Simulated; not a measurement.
# CH₆ClFGeSi: a spread of methods and bases, part 2 of 2

Gaussian basis; the settings change from run to run.

## (9) CCSD/def2-mTZVPP

Set apart from the defaults: multiplicity 3, 2 DIIS vectors.

The input, in.yaml:

```yaml
crystal:
  periodic: [false, false, false]
  atoms:
    - {symbol: C, position_ang: [-0.800852, -1.260505, 0.968664]}
    - {symbol: Si, position_ang: [0.556586, -0.551568, -0.068398]}
    - {symbol: F, position_ang: [1.927612, -0.663342, 0.749201]}
    - {symbol: Cl, position_ang: [0.778743, -1.703356, -1.757241]}
    - {symbol: Ge, position_ang: [0.264674, 1.711144, -0.741208]}
    - {symbol: H, position_ang: [-0.909964, -0.690192, 1.894492]}
    - {symbol: H, position_ang: [-0.577696, -2.299752, 1.221889]}
    - {symbol: H, position_ang: [-1.749552, -1.231684, 0.428197]}
    - {symbol: H, position_ang: [0.149271, 2.627118, 0.488926]}
    - {symbol: H, position_ang: [1.452909, 2.168163, -1.598141]}
    - {symbol: H, position_ang: [-1.026431, 1.836876, -1.565683]}
basis:
  gaussian: {orbitals: def2-mTZVPP}
magnetization: {spin_polarized: true, initial_magnetization: 2}
hamiltonian: {xc: {name: HF}}
correlation: {method: ccsd, diis_vectors: 2}
```

Launch:

```
$ dft run in.yaml --threads 4 --pin off --events-out ev --progress --plain --max-ram 11315MiB
```

The log of the run:

```text
Functional definition: HF
  name "HF"
  cite "Fock, Z. Phys. 61, 126 (1930) doi:10.1007/BF01340294"
  parent pbe
  exchange = exact_x
  correlation = 0
1508 factors; integrals over basis functions are off by at most 1.4e-3 eV
mean field evaluation 1: about -80665.9205 eV, gradient 2.5e1 eV
mean field evaluation 2: about -80665.9338 eV, gradient 2.5e1 eV
mean field evaluation 4: about -80669.3766 eV, gradient 3.4e0 eV
mean field evaluation 8: about -80669.7188 eV, gradient 5.7e-1 eV
mean field evaluation 16: about -80669.7822 eV, gradient 1.7e-3 eV
mean field evaluation 32: about -80669.7635 eV, gradient 1.7e-1 eV
mean field evaluation 64: about -80669.7822 eV, gradient 3.3e-5 eV
mean field evaluation 96: about -80669.7788 eV, gradient 2.1e-1 eV
mean field evaluation 128: about -80669.7790 eV, gradient 1.1e-1 eV
mean field evaluation 160: about -80669.5701 eV, gradient 2.8e-2 eV
mean field evaluation 192: about -80668.7051 eV, gradient 5.6e-4 eV
mean field evaluation 224: about -80667.6662 eV, gradient 1.2e0 eV
mean field evaluation 256: about -80667.7469 eV, gradient 1.6e0 eV
mean field evaluation 288: about -80666.8047 eV, gradient 6.8e0 eV
mean field evaluation 320: about -80667.3433 eV, gradient 1.9e0 eV
mean field evaluation 352: about -80667.1833 eV, gradient 4.4e0 eV
mean field evaluation 384: about -80662.4838 eV, gradient 2.5e1 eV
mean field evaluation 416: about -80669.2765 eV, gradient 1.8e0 eV
mean field -80669.78219370 eV, -2964.5598156764 hartree, gradient 4.6e-6 eV, S^2 2.010420; 12 other end points of the search recorded, 0 dependent functions left out
determinant -80669.78219370 eV, -2964.5598156764 hartree, with singles and doubles -80693.92682065 eV, -2965.4471143509 hartree
determinant -80669.56942186 eV, -2964.5519964551 hartree, with singles and doubles -80693.68712523 eV, -2965.4383057066 hartree
determinant -80668.70513162 eV, -2964.5202343749 hartree, with singles and doubles -80693.01110289 eV, -2965.4134623439 hartree
determinant -80668.02421847 eV, -2964.4952112782 hartree, with singles and doubles -80691.99159415 eV, -2965.3759960887 hartree
determinant -80669.78219370 eV, -2964.5598156764 hartree, with singles and doubles -80693.93339870 eV, -2965.4473560897 hartree
determinant -80669.56942186 eV, -2964.5519964551 hartree, with singles and doubles -80693.69353712 eV, -2965.4385413392 hartree
21 core orbitals not correlated: weight in the atoms' cores, before any rotation towards them, 1.000 or more for the frozen orbitals, at most 0.000 for the correlated occupied ones
reference -80669.78219370 eV, -2964.5598156764 hartree; 22, 20 occupied and 120, 122 virtual orbitals, 1508 factors
second order -22.86886818 eV of doubles, -0.00000000 eV of singles
cycle   1  -24.15120913 eV  change   -4.1e-6 eV  update   5.6e-6
Total energy: -80693.93340283 eV, -2965.4473562415 hartree
```

Wall time 6 min (4 threads of Intel Xeon Platinum 8259CL at 2.50GHz, shared host); peak memory 4.2 GiB.

⟨S²⟩ 2.010, T1 0.019.

## (10) RPBE/6-31G

This run has atoms shaken by 0.15 Å, density fitting with cc-pVTZ-jkfit.

The input, in.yaml:

```yaml
crystal:
  periodic: [false, false, false]
  atoms:
    - {symbol: C, position_ang: [-0.656235, -1.193655, 1.145687]}
    - {symbol: Si, position_ang: [0.786418, -0.587798, -0.195101]}
    - {symbol: F, position_ang: [1.914474, -0.877621, 0.768338]}
    - {symbol: Cl, position_ang: [0.962203, -1.657216, -1.702066]}
    - {symbol: Ge, position_ang: [0.291576, 1.644083, -0.681861]}
    - {symbol: H, position_ang: [-1.020259, -0.879996, 1.823675]}
    - {symbol: H, position_ang: [-0.829896, -2.100643, 1.256342]}
    - {symbol: H, position_ang: [-2.246157, -0.983844, 0.106710]}
    - {symbol: H, position_ang: [0.212070, 2.752045, 0.389874]}
    - {symbol: H, position_ang: [1.246928, 2.249365, -1.694634]}
    - {symbol: H, position_ang: [-0.870253, 1.774540, -1.707943]}
basis:
  gaussian: {orbitals: 6-31G, fitting: {mean_field: cc-pVTZ-jkfit}}
hamiltonian: {xc: {name: RPBE}}
```

Launched as before.

The log of the run:

```text
Functional definition: RPBE
  name "RPBE"
  cite "Hammer, Hansen & Nørskov, Phys. Rev. B 59, 7413 (1999) doi:10.1103/PhysRevB.59.7413"
  cite "Perdew, Burke & Ernzerhof, Phys. Rev. Lett. 77, 3865 (1996) doi:10.1103/PhysRevLett.77.3865"
  parameter kappa = 0.804
  parameter beta = 0.06672455060314922
  exchange = rpbe_x(kappa = kappa, mu = beta*pi^2/3)
  correlation = pbe_c(beta = beta)
787 factors; integrals over basis functions are off by at most 2.6e-2 eV
mean field evaluation 1: about -80732.7476 eV, gradient 7.1e1 eV
mean field evaluation 2: about -80699.6434 eV, gradient 1.2e2 eV
mean field evaluation 4: about -80745.5300 eV, gradient 2.1e1 eV
mean field evaluation 8: about -80746.5651 eV, gradient 2.6e-1 eV
mean field evaluation 16: about -80746.5653 eV, gradient 3.4e-5 eV
mean field -80746.56534280 eV, -2967.3815443601 hartree, gradient 3.4e-5 eV, S^2 0.000000; 0 other end points of the search recorded, 0 dependent functions left out
reference -80746.56538627 eV, -2967.3815459575 hartree; 42, 42 occupied and 43, 43 virtual orbitals, 787 factors
Total energy: -80746.56538627 eV, -2967.3815459575 hartree
```

It took 0.75 s on 4 threads of Intel Xeon Platinum 8259CL at 2.50GHz, shared host.

## (11) All runs side by side

```csv
level,charge,multiplicity,geometry,functions,energy (eV),time
PBE-QIDH/cc-pVDZ,0,1,relaxed,121,-80737.448,5 s
B2PLYP/cc-pVTZ,0,1,"relaxed, point charge",255,-80757.692,7.5 s
revPBE/def2-SVPD,-1,2,shaken,180,-80743.986,11 s
rPW86-PBE/aug-cc-pVDZ,-1,2,relaxed,190,-80820.406,35 s
PBEsol/cc-pVDZ,0,3,relaxed,121,-80657.669,8.5 s
r2SCAN/def2-mTZVPP,0,3,relaxed,163,-80762.748,72 s
r2SCANh/def2-SVP,0,1,relaxed,126,-80753.364,11 s
CCSD/def2-mTZVPP,0,3,relaxed,163,-80693.933,6 min
RPBE/6-31G,0,1,shaken,85,-80746.565,0.75 s
```

## (12) Results

What follows sums up all 2 parts.

```
                                         quantity                    value
                                             runs                        9
                                         quickest       RPBE/6-31G, 0.75 s
                                          slowest  CCSD/def2-mTZVPP, 6 min
spread of total energies, same state and geometry                  15.9 eV
                  dipole, same state and geometry           2.02 to 2.16 D
```

What this shows: Run time spans a factor of 479, from RPBE/6-31G to CCSD/def2-mTZVPP. The jobs differ in tasks and options as well as level. The totals spread over 16 eV; they can't be compared across methods or bases. At the PBE0-D4/def2-TZVP geometry and in the same state, the sound runs without point charges leave forces up to 1.62 eV/Å (PBE-QIDH/cc-pVDZ).
